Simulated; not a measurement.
# ZrO2: a line through an energy map

Aim: follow the energy of ZrO₂ (Pca2_1, No. 29; 12 atoms in the cell) along one coordinate, volume per atom, with the other held at stretch along c over the lengths across it = 1.129.

Computed with an electronic-structure code (DFT PBE, scalar-relativistic, plane waves, PAW, unless a step's input says otherwise).

16 further runs of the same task are left out: 16 set aside as unsound or not needed.

## 1. The starting structure

It takes space group Pca2_1 (No. 29, orthorhombic). Conventional cell: a = 5.325 Å, b = 5.098 Å, c = 5.128 Å, α = 90.00°, β = 90.00°, γ = 90.00°. Zr (site symmetry 1) has 7 O at 2.04 to 2.30 Å as nearest neighbours. Around O (site symmetry 1) lie 3 Zr at 2.04 to 2.18 Å. Around O (site symmetry 1) lie 4 Zr at 2.14 to 2.30 Å.

Coordinates:

```
CELL_PARAMETERS angstrom
5.32460 0.00000 0.00000
0.00000 5.09812 0.00000
0.00000 0.00000 5.12806
ATOMIC_POSITIONS crystal
Zr 0.96952 0.73434 0.75000
Zr 0.03048 0.26566 0.25000
Zr 0.46952 0.26566 0.75000
Zr 0.53048 0.73434 0.25000
O 0.63569 0.93524 0.89566
O 0.36431 0.06476 0.39566
O 0.13569 0.06476 0.89566
O 0.86431 0.93524 0.39566
O 0.77442 0.46561 0.99835
O 0.22558 0.53439 0.49835
O 0.27442 0.53439 0.99835
O 0.72558 0.46561 0.49835
```

It is the result of an earlier relaxation at this level (volume 11.60 Å³/atom; gap on the mesh: 3.87 eV).

## 2. The scan

The energy is mapped over volume and the cell's shape.

The axes are (1) volume per atom: 7 values from 10.67 to 12.53 Å³; (2) stretch along c over the lengths across it, relative to the relaxed cell: 7 values from 0.834 to 1.200.

Nothing else is relaxed (fractional coordinates fixed). Energies count from the relaxed crystal. Points are written as (first, second).

## 3. Grid point (10.67 Å³, 1.129)

The input, input.yaml:

```yaml
crystal:
  lattice:
    - [4.9733357061, 0.0, 0.0]
    - [0.0, 4.7617998382, 0.0]
    - [0.0, 0.0, 5.4076447221]
  atoms:
    - { symbol: Zr, position: [0.969524211, 0.734337375, 0.7499957193] }
    - { symbol: Zr, position: [0.030475789, 0.265662625, 0.2499957193] }
    - { symbol: Zr, position: [0.469524211, 0.265662625, 0.7499957193] }
    - { symbol: Zr, position: [0.530475789, 0.734337375, 0.2499957193] }
    - { symbol: O, position: [0.6356908384, 0.9352386864, 0.8956550838] }
    - { symbol: O, position: [0.3643091616, 0.0647613136, 0.3956550838] }
    - { symbol: O, position: [0.1356908384, 0.0647613136, 0.8956550838] }
    - { symbol: O, position: [0.8643091616, 0.9352386864, 0.3956550838] }
    - { symbol: O, position: [0.7744214144, 0.4656128664, 0.9983491968] }
    - { symbol: O, position: [0.2255785856, 0.5343871336, 0.4983491968] }
    - { symbol: O, position: [0.2744214144, 0.5343871336, 0.9983491968] }
    - { symbol: O, position: [0.7255785856, 0.4656128664, 0.4983491968] }
basis:
  ecutwfc: 520.0
kpoints:
  mp_grid: { grid: [6, 6, 6] }
hamiltonian:
  xc: pbe
  pseudopotentials: { kind: paw, paw: { folder: soft_1 } }
scf:
  occupations: { method: gaussian, width: 0.05 }
output:
  forces: true
  stress: true
  eigenvalues: true
```

Command:

```console
$ dft run input.yaml --threads 4 --pin off --max-ram 8192MiB --backend cpu --events-out ev --progress --plain --runs-dir out
```

Output, cut to the lines that bear on the results:

```text
Warning: RAYON_NUM_THREADS=4 ignored (pool sized by the plan → 4); use --threads N
[...]
Pseudopotentials: kind: paw
Pseudopotential: Zr, paw, valence charge 12, recommended cutoff 420 eV (normal), <dir>
Pseudopotential: O, paw, valence charge 6, recommended cutoff 420 eV (normal), <dir>
Functional definition: PBE
[...]
Crystal: 12 atoms, lattice volume = 128.064 Å³
Basis set: ecut = 520 eV, 3451 PW (Γ), exchange–correlation on 80×72×90 points (8 copies of the dense FFT grid, shifted against one another)
Bands: 60, of which v1, the nominal top of the filled ones, is band 48 counted from 1 (47 counted from 0)
Symmetry: 4 space group operations
Space group: Pca21 (ITA 29), of the structure as read, at distance tolerance 5.0e-5 Å
k-points: 64 of 216 (time reversal used)
[...]
SCF iter   1: F=—  HF=-21294.749532 eV  |F-HF|=—  |Δ(HF+E_count)|=         —  Δρ=6.70e-2  dr2=5.32e0  ethr=3.10e-3  ⟨swp⟩=6.2  Hψ=14679  notcnv=0
[...]
SCF iter   9: F=-21294.024843 eV  HF=-21294.024843 eV  |F-HF|=9.90e-9  |Δ(HF+E_count)|=   5.53e-7  Δρ=3.02e-6  dr2=1.03e-8  ethr=1.04e-10  ⟨swp⟩=12.8  Hψ=16997  notcnv=0
[...]
SCF converged after 9 iterations
Free energy (F): -21294.024843 eV
[...]
E sigma→0 (E₀):  -21294.024843 eV
Fermi energy:    14.125171 eV
[...]
--- Forces (eV/Å), atoms counted from 1 ---
  atom   1  Zr     0.16931421    -0.94829056    -0.22504664
  atom   2  Zr    -0.16931421     0.94829056    -0.22504664
  atom   3  Zr     0.16931421     0.94829056    -0.22504664
  atom   4  Zr    -0.16931421    -0.94829056    -0.22504664
  atom   5  O     -0.01040385    -0.30437309     0.24688743
  atom   6  O      0.01040385     0.30437309     0.24688743
  atom   7  O     -0.01040385     0.30437309     0.24688743
  atom   8  O      0.01040385    -0.30437309     0.24688743
[...]
--- Stress (GPa, compression-positive) ---
       37.141824       0.000000       0.000000
        0.000000      37.172274       0.000000
        0.000000       0.000000      -0.821352
  P = ⅓ Tr σ = 24.4976 GPa (244.976 kbar)
--- Band table (eV; the first three rows and the last of 64) ---
[...]
```

Wall time 34 s (4 threads of Arm Neoverse N1, shared host); peak memory 0.77 GiB.

Energy on the map's scale: 166 meV/atom.

## 4. The run at (10.98 Å³, 1.129)

Changes to input.yaml since step 3:

```diff
@@ -2,5 +2,5 @@
   lattice:
-    - [4.9733357061, 0.0, 0.0]
-    - [0.0, 4.7617998382, 0.0]
-    - [0.0, 0.0, 5.4076447221]
+    - [5.0210319306, 0.0, 0.0]
+    - [0.0, 4.8074673514, 0.0]
+    - [0.0, 0.0, 5.459506139]
   atoms:
```

Command:

```console
$ dft run input.yaml --threads 4 --pin off --max-ram 8192MiB --backend cpu --events-out ev --progress --plain --runs-dir out
```

Output, cut to the lines that bear on the results:

```text
[...]
SCF converged after 9 iterations
Free energy (F): -21294.489545 eV
[...]
E sigma→0 (E₀):  -21294.489545 eV
Fermi energy:    13.616124 eV
[...]
--- Forces (eV/Å), atoms counted from 1 ---
  atom   1  Zr     0.11635069    -0.79367028    -0.12937814
  atom   2  Zr    -0.11635069     0.79367028    -0.12937814
  atom   3  Zr     0.11635069     0.79367028    -0.12937814
  atom   4  Zr    -0.11635069    -0.79367028    -0.12937814
  atom   5  O      0.00498570    -0.17943169     0.12660823
  atom   6  O     -0.00498570     0.17943169     0.12660823
  atom   7  O      0.00498570     0.17943169     0.12660823
  atom   8  O     -0.00498570    -0.17943169     0.12660823
[...]
--- Stress (GPa, compression-positive) ---
       27.999343      -0.000000      -0.000000
       -0.000000      27.509040       0.000000
       -0.000000       0.000000      -8.303690
  P = ⅓ Tr σ = 15.7349 GPa (157.349 kbar)
--- Band table (eV; the first three rows and the last of 64) ---
[...]
```

It took 32 s on 4 threads of Arm Neoverse N1, shared host; peak memory 0.78 GiB.

Energy on the map's scale: 127 meV/atom.

## 5. Point (11.29 Å³, 1.129)

Changes to input.yaml since step 4:

```diff
@@ -2,5 +2,5 @@
   lattice:
-    - [5.0210319306, 0.0, 0.0]
-    - [0.0, 4.8074673514, 0.0]
-    - [0.0, 0.0, 5.459506139]
+    - [5.0676892081, 0.0, 0.0]
+    - [0.0, 4.8521401083, 0.0]
+    - [0.0, 0.0, 5.5102378804]
   atoms:
@@ -31 +31,5 @@
   eigenvalues: true
+  write_density: true
+  write_potential: true
+  elf: true
+  volumetric_format: npy
```

Command:

```console
$ dft run input.yaml --threads 4 --pin off --max-ram 8192MiB --backend cpu --events-out ev --progress --plain --runs-dir out
```

Output:

```text
Warning: RAYON_NUM_THREADS=4 ignored (pool sized by the plan → 4); use --threads N
Engine: dft, aarch64-unknown-linux-gnu
[... 4 set-up lines as earlier in the session ...]
  parameter kappa = 0.804
  parameter beta = 0.06672455060314922
  exchange = pbe_x(kappa = kappa, mu = beta*pi^2/3)
  correlation = pbe_c(beta = beta)
Crystal: 12 atoms, lattice volume = 135.492 Å³
Basis set: ecut = 520 eV, 3617 PW (Γ), exchange–correlation on 80×80×90 points (8 copies of the dense FFT grid, shifted against one another)
Bands: 60, of which v1, the nominal top of the filled ones, is band 48 counted from 1 (47 counted from 0)
[... 1 set-up line as earlier in the session ...]
Space group: Pca21 (ITA 29), of the structure as read, at distance tolerance 5.1e-5 Å
k-points: 64 of 216 (time reversal used)
Non-local potential: Zr, projectors of the file, l = 0: 3, l = 1: 2, l = 2: 2, l = 3: 1
Non-local potential: O, projectors of the file, l = 0: 2, l = 1: 2, l = 2: 1
PAW form: soft (Blöchl's): semilocal exchange-correlation on the pseudo side does not see the compensation charge
PAW one-centre angular grid: Zr, 590 points (default); XC on 64 Gauss nodes
PAW one-centre angular grid: O, 110 points (default); XC on 64 Gauss nodes
Initial density: superposition of atomic densities (chi_scale 0.1, normalization cell, long waves kept (reshape's long-wave potential 0.00 eV rms))
Initial wavefunctions: pseudopotential atomic-orbital guess
Functional: x = pbe(κ = 0.804, μ = 0.2195149727645171), c = pbe(β = 0.06672455060314922)
SCF iter   1: F=—  HF=-21295.210574 eV  |F-HF|=—  |Δ(HF+E_count)|=         —  Δρ=5.99e-2  dr2=4.52e0  ethr=3.10e-3  ⟨swp⟩=6.2  Hψ=14700  notcnv=0
preconditioner: auto → Resta (q_TF=auto, 2.576 Å⁻¹)  ε∞=4.2  [insulator: Δε(μ)=3.695 eV  Ē_g=16.791 eV  σ=0.050 eV  W_gap=1.00  n_scr=30 (ndim 8)  ℏωp=29.9 eV  f_vac=0.000  D(μ)=0.00/eV (n_scr^D=0)  ε∞_Penn≈4.2]
SCF iter   2: F=—  HF=-21294.783481 eV  |F-HF|=—  |Δ(HF+E_count)|=   4.27e-1  Δρ=3.42e-2  dr2=1.15e0  ethr=3.10e-3  ⟨swp⟩=2.1  Hψ=6286  notcnv=0  defer=370
SCF iter   3: F=—  HF=-21294.782282 eV  |F-HF|=—  |Δ(HF+E_count)|=   1.20e-3  Δρ=1.54e-2  dr2=3.78e-1  ethr=1.20e-3  ⟨swp⟩=2.0  Hψ=5383  notcnv=0  defer=370
SCF iter   4: F=—  HF=-21294.752827 eV  |F-HF|=—  |Δ(HF+E_count)|=   2.95e-2  Δρ=3.39e-3  dr2=1.21e-2  ethr=3.94e-4  ⟨swp⟩=2.0  Hψ=5985  notcnv=0  defer=370
SCF iter   5: F=—  HF=-21294.763746 eV  |F-HF|=—  |Δ(HF+E_count)|=   1.09e-2  Δρ=1.44e-3  dr2=2.32e-3  ethr=1.26e-5  ⟨swp⟩=2.0  Hψ=5596  notcnv=0  defer=370
SCF iter   6: F=—  HF=-21294.763716 eV  |F-HF|=—  |Δ(HF+E_count)|=   2.94e-5  Δρ=5.19e-4  dr2=2.97e-4  ethr=2.42e-6  ⟨swp⟩=2.0  Hψ=5629  notcnv=0  defer=370
SCF iter   7: F=—  HF=-21294.763904 eV  |F-HF|=—  |Δ(HF+E_count)|=   1.87e-4  Δρ=1.08e-4  dr2=1.33e-5  ethr=3.09e-7  ⟨swp⟩=2.0  Hψ=5083  notcnv=0  defer=370
SCF iter   8: F=—  HF=-21294.763749 eV  |F-HF|=—  |Δ(HF+E_count)|=   1.54e-4  Δρ=1.91e-5  dr2=4.54e-7  ethr=1.38e-8  ⟨swp⟩=2.2  Hψ=5826  notcnv=0  defer=370
SCF iter   9: F=-21294.763750 eV  HF=-21294.763750 eV  |F-HF|=1.10e-8  |Δ(HF+E_count)|=   7.02e-7  Δρ=2.93e-6  dr2=1.06e-8  ethr=1.04e-10  ⟨swp⟩=17.1  Hψ=29049  notcnv=0
SCF 1 converged in 9 iterations: F = -21294.763750 eV  dr2 = 1.06e-8
SCF converged after 9 iterations
Free energy (F): -21294.763750 eV
Harris-Foulkes:  -21294.763750 eV  (|F-HF|=1.10e-8)
Internal energy: -21294.763750 eV  (E = F + TS)
E sigma→0 (E₀):  -21294.763750 eV
Fermi energy:    13.133761 eV
--- Per-component energies (eV) ---
  E_band       = -297.260950
  E_kinetic    = 2627.607461
  E_local      = -4629.380428  (includes V_loc(G=0)·N_el)
  E_nonlocal   = 707.812536
  E_hartree    = 1596.772428
  E_xc         = -1201.086102
  E_vxc        = -1474.573357  (∫ρ·V_xc dr)
  E_paw        = -13155.838150  (= ΣΔE_a)
  E_vpaw       = -722.274293  (= ΣTr[D̂ρ^β])
  E_aug_tail   = 0.001668  (compensation charges beyond the density's cutoff)
  E_ewald      = -7240.653163
  E_smearing   = -0.000000  (= −TS)
  E_closure    = 0.000000  (closes the sum)
  Σ components = -21294.763750   (vs F -21294.763750, Δ=0.00e0)
--- Forces (eV/Å), atoms counted from 1 ---
  atom   1  Zr     0.06995326    -0.65185613    -0.04151966
  atom   2  Zr    -0.06995326     0.65185613    -0.04151966
  atom   3  Zr     0.06995326     0.65185613    -0.04151966
  atom   4  Zr    -0.06995326    -0.65185613    -0.04151966
  atom   5  O      0.01822755    -0.06578189     0.01755957
  atom   6  O     -0.01822755     0.06578189     0.01755957
  atom   7  O      0.01822755     0.06578189     0.01755957
  atom   8  O     -0.01822755    -0.06578189     0.01755957
  atom   9  O     -0.08088743    -0.35892360     0.02394999
  atom  10  O      0.08088743     0.35892360     0.02394999
  atom  11  O     -0.08088743     0.35892360     0.02394999
  atom  12  O      0.08088743    -0.35892360     0.02394999
  max |Σ_I F_I| component: 4.04e-5 eV/Å
--- Stress (GPa, compression-positive) ---
       20.034756       0.000000       0.000000
        0.000000      19.090184       0.000000
       -0.000000       0.000000     -14.715356
  P = ⅓ Tr σ = 8.1365 GPa (81.365 kbar)
--- Band table (eV; the first three rows and the last of 64) ---
  k-point 0: bands = ["-36.3361", "-36.2863", "-36.2677", "-36.2658", "-14.9733", "-14.9654", "-14.9413", "-14.6059", "-14.5372", "-14.3986", "-14.3908", "-14.3364", "-14.3271", "-14.2576", "-14.2201", "-14.1978", "-6.5117", "-5.2878", "-5.2803", "-5.1197", "-4.6580", "-4.4990", "-4.3713", "-4.1414", "5.9908", "6.1632", "6.2093", "6.6312", "6.8387", "7.0602", "8.1460", "8.2841", "8.3138", "8.5382", "8.6366", "8.9429", "9.2461", "9.3074", "9.4585", "9.5187", "9.5767", "9.7723", "10.2182", "10.2392", "10.5749", "11.2290", "11.3150", "11.3987", "15.1869", "15.8421", "15.9895", "16.2133", "16.3974", "16.4538", "16.5655", "16.6908", "17.1843", "17.3078", "17.4960", "17.5930"]
  k-point 1: bands = ["-36.3328", "-36.2896", "-36.2675", "-36.2659", "-14.9504", "-14.9291", "-14.9230", "-14.6345", "-14.5589", "-14.3992", "-14.3860", "-14.3357", "-14.3166", "-14.2648", "-14.2442", "-14.2277", "-6.4029", "-5.2815", "-5.2653", "-5.1249", "-4.7129", "-4.4892", "-4.3805", "-4.2019", "6.0913", "6.1148", "6.3626", "6.6748", "6.9125", "7.2732", "8.0020", "8.0059", "8.1425", "8.4773", "8.6472", "8.8399", "9.1495", "9.2585", "9.2715", "9.5430", "9.5958", "9.7790", "10.3762", "10.4238", "10.6078", "11.1972", "11.2909", "11.3688", "15.2317", "15.9513", "16.0618", "16.2921", "16.3520", "16.3731", "16.4585", "16.5585", "17.4292", "17.4807", "17.5984", "17.6959"]
  k-point 2: bands = ["-36.3237", "-36.2988", "-36.2672", "-36.2662", "-14.8897", "-14.8709", "-14.8438", "-14.7067", "-14.6002", "-14.4047", "-14.3897", "-14.3766", "-14.3039", "-14.2914", "-14.2818", "-14.2476", "-6.1101", "-5.3932", "-5.2265", "-5.1438", "-4.7315", "-4.4648", "-4.4042", "-4.3646", "6.1358", "6.3106", "6.7769", "6.7930", "7.1505", "7.5358", "7.6137", "7.6674", "7.7461", "8.3691", "8.3816", "8.6847", "8.8944", "9.0319", "9.2107", "9.6231", "9.6456", "9.7798", "10.5858", "10.6729", "10.7524", "11.1229", "11.2485", "11.3008", "15.3050", "15.7091", "16.0963", "16.3064", "16.4403", "16.4787", "16.5428", "16.6266", "17.6327", "17.6474", "17.7181", "17.8228"]
  k-point 63: bands = ["-36.2888", "-36.2888", "-36.2888", "-36.2888", "-14.9458", "-14.9458", "-14.9458", "-14.9458", "-14.3392", "-14.3392", "-14.3392", "-14.3392", "-14.2667", "-14.2667", "-14.2667", "-14.2667", "-5.5799", "-5.5799", "-5.5799", "-5.5799", "-4.3875", "-4.3875", "-4.3875", "-4.3875", "7.0668", "7.0668", "7.0668", "7.0668", "7.5028", "7.5028", "7.5028", "7.5028", "8.4730", "8.4730", "8.4730", "8.4730", "9.2004", "9.2004", "9.2004", "9.2004", "9.8639", "9.8639", "9.8639", "9.8639", "10.4666", "10.4666", "10.4666", "10.4666", "15.2790", "15.2790", "15.2790", "15.2790", "16.4664", "16.4664", "16.4664", "16.4664", "17.1655", "17.1655", "17.1655", "17.1655"]
```

It took 40 s on 4 threads of Arm Neoverse N1, shared host; peak memory 0.83 GiB.

Density in a lattice plane of the grid's cell (edges 5.07 and 5.51 Å, at 0.065 of the third edge), which holds O.

Values in e/Å³, 12 rows by 12 columns:
```
1.13 5.66 6.79 2.05 0.37 0.21 0.52 1.41 1.54 0.59 0.17 0.21
0.87 3.70 4.40 1.48 0.40 0.38 0.70 1.22 1.18 0.48 0.16 0.19
0.27 0.62 0.69 0.40 0.28 0.51 0.69 0.54 0.36 0.19 0.09 0.11
0.09 0.12 0.13 0.13 0.17 0.32 0.36 0.20 0.11 0.08 0.06 0.07
0.09 0.06 0.08 0.18 0.32 0.34 0.21 0.10 0.07 0.09 0.14 0.14
0.23 0.11 0.19 0.70 1.82 1.58 0.50 0.13 0.11 0.27 0.55 0.52
0.52 0.21 0.37 2.05 6.79 5.66 1.13 0.21 0.17 0.59 1.54 1.41
0.70 0.38 0.40 1.48 4.40 3.70 0.87 0.19 0.16 0.48 1.18 1.22
0.69 0.51 0.28 0.40 0.69 0.62 0.27 0.11 0.09 0.19 0.36 0.54
0.36 0.32 0.17 0.13 0.13 0.12 0.09 0.07 0.06 0.08 0.11 0.20
0.21 0.34 0.32 0.18 0.08 0.06 0.09 0.14 0.14 0.09 0.07 0.10
0.50 1.58 1.82 0.70 0.19 0.11 0.23 0.52 0.55 0.27 0.11 0.13
```
Columns run along the first of these edges and rows up along the second, over one cell in 12 and 12 even steps from the bottom left corner. Atoms in the plane (fractional): O at (0.36, 0.40), O at (0.14, 0.90).

ELF in the same plane.

Ten even steps from '0' (0.03) to '9' (0.82):
```
9987899610258999862016
9964699610147999972026
9986899511136899972026
8999997211234577752015
6889873112332234431003
2455431012332111110000
0011000001110000000000
0000012222100000011211
2000247887631000135654
5101489999984101468887
5201699878996102689998
4101699646996202799997
3111599868996202799986
3211279999985102577754
3321137898863001344322
3321013455420000111112
1110000011000000000000
0122221000001121100000
3678874200024565310001
8999998410157888641014
```
Columns run along the first of these edges and rows up along the second, over one cell in 22 and 20 even steps from the bottom left corner. Atoms in the plane (fractional): O at (0.36, 0.40), O at (0.14, 0.90).

Both are smooth fields of the valence electrons: close to the nuclei they are not physical.

Maxima of ELF outside the ion cores: 0.84 in the shell around O, 0.6 Å from O.

On the map this point reads 104 meV/atom.

## 6. Grid point (11.60 Å³, 1.129)

Changes to input.yaml since step 5:

```diff
@@ -2,5 +2,5 @@
   lattice:
-    - [5.0676892081, 0.0, 0.0]
-    - [0.0, 4.8521401083, 0.0]
-    - [0.0, 0.0, 5.5102378804]
+    - [5.1135478223, 0.0, 0.0]
+    - [0.0, 4.896048172, 0.0]
+    - [0.0, 0.0, 5.560101213]
   atoms:
@@ -31,5 +31 @@
   eigenvalues: true
-  write_density: true
-  write_potential: true
-  elf: true
-  volumetric_format: npy
```

Command:

```console
$ dft run input.yaml --threads 4 --pin off --max-ram 8192MiB --backend cpu --events-out ev --progress --plain --runs-dir out
```

Output, cut to the lines that bear on the results:

```text
Warning: RAYON_NUM_THREADS=4 ignored (pool sized by the plan → 4); use --threads N
[...]
[... 4 set-up lines as earlier in the session ...]
[...]
Crystal: 12 atoms, lattice volume = 139.204 Å³
Basis set: ecut = 520 eV, 3765 PW (Γ), exchange–correlation on 80×80×90 points (8 copies of the dense FFT grid, shifted against one another)
Bands: 60, of which v1, the nominal top of the filled ones, is band 48 counted from 1 (47 counted from 0)
[... 1 set-up line as earlier in the session ...]
Space group: Pca21 (ITA 29), of the structure as read, at distance tolerance 5.2e-5 Å
k-points: 64 of 216 (time reversal used)
[...]
SCF iter   1: F=—  HF=-21295.204620 eV  |F-HF|=—  |Δ(HF+E_count)|=         —  Δρ=5.70e-2  dr2=4.18e0  ethr=3.10e-3  ⟨swp⟩=5.9  Hψ=14776  notcnv=0
[...]
SCF iter   9: F=-21294.873780 eV  HF=-21294.873780 eV  |F-HF|=1.18e-8  |Δ(HF+E_count)|=   7.62e-7  Δρ=3.01e-6  dr2=1.15e-8  ethr=1.04e-10  ⟨swp⟩=12.6  Hψ=17106  notcnv=0
[...]
SCF converged after 9 iterations
Free energy (F): -21294.873780 eV
[...]
E sigma→0 (E₀):  -21294.873780 eV
Fermi energy:    12.674088 eV
[...]
--- Forces (eV/Å), atoms counted from 1 ---
  atom   1  Zr     0.02907471    -0.52125414     0.03951793
  atom   2  Zr    -0.02907471     0.52125414     0.03951793
  atom   3  Zr     0.02907471     0.52125414     0.03951793
  atom   4  Zr    -0.02907471    -0.52125414     0.03951793
  atom   5  O      0.02965624     0.03810542    -0.08179147
  atom   6  O     -0.02965624    -0.03810542    -0.08179147
  atom   7  O      0.02965624    -0.03810542    -0.08179147
  atom   8  O     -0.02965624     0.03810542    -0.08179147
[...]
--- Stress (GPa, compression-positive) ---
       13.059802       0.000000       0.000000
        0.000000      11.716627       0.000000
        0.000000       0.000000     -20.230097
  P = ⅓ Tr σ = 1.5154 GPa (15.154 kbar)
--- Band table (eV; the first three rows and the last of 64) ---
[...]
```

Run time: 28 s. Hardware: 4 threads of Arm Neoverse N1, shared host; peak memory 0.81 GiB.

On the map this point reads 95 meV/atom.

(Part 1 of 2 ends here.)
